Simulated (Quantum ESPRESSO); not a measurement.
**TeAs under changes of volume**

One of the cells (26.136 Å³/atom); the others are scaled copies at fixed shape and fractional positions:

```xyz
2
Lattice="0.0000 2.9677 2.9677 2.9677 0.0000 2.9677 2.9677 2.9677 0.0000" Properties=species:S:1:pos:R:3 pbc="T T T"
Te    2.9677    2.9677    2.9677
As    0.0000    0.0000    0.0000
```

The cell comes from a database or a generator and needn't be the stable form of this composition.

```yaml
Program: Quantum ESPRESSO 7.5
Functional: r2SCAN
Potentials_or_basis: SG15 PBE 1.2
Cutoff: 952 eV
Density_cutoff: 3810 eV
k_mesh: 6 × 6 × 6
Occupations: fermi-dirac, width 0.05 eV
Spin: no spin polarisation
```

```tsv
volume (Å³/atom)	energy over the lowest point (meV/atom)	pressure (GPa)
24.568	9.59	3.1
25.091	2.16	1.5
25.614	0.00	0.0
26.136	?	?
26.659	9.20	-2.5
27.182	19.52	-3.5
27.705	32.97	-4.4
```

Question: What does the run at 26.136 Å³/atom give?

Answer: Energy over the lowest point 2.52 meV/atom; pressure -1.4 GPa.

Worked out: A Birch-Murnaghan fit of order 3 (a polynomial in V^(-2/3)) to the other rows has its minimum at 25.58 Å³/atom with B0 = V·E''(V) = 71 GPa and B' = 5.2. It gives 2.55 meV/atom at 26.136 Å³/atom, against the run's 2.52, and -dE/dV = -1.4 GPa, against -1.4.

Energies are extrapolated to zero smearing.

Caveats: the potentials were made for another functional, which shifts forces and pressure.

Timing: 7 timed runs behind this (r2SCAN single point; inputs of 2 atoms) took 82 to 83 s of wall time each (median 82 s), on 2 MPI ranks of AMD EPYC 9R45 (Zen 5). Launch command: `OMP_NUM_THREADS=1 mpirun -n 2 pw.x -nk 2 -in pw.in > pw.out`. The hosts were shared, so the times are rough.
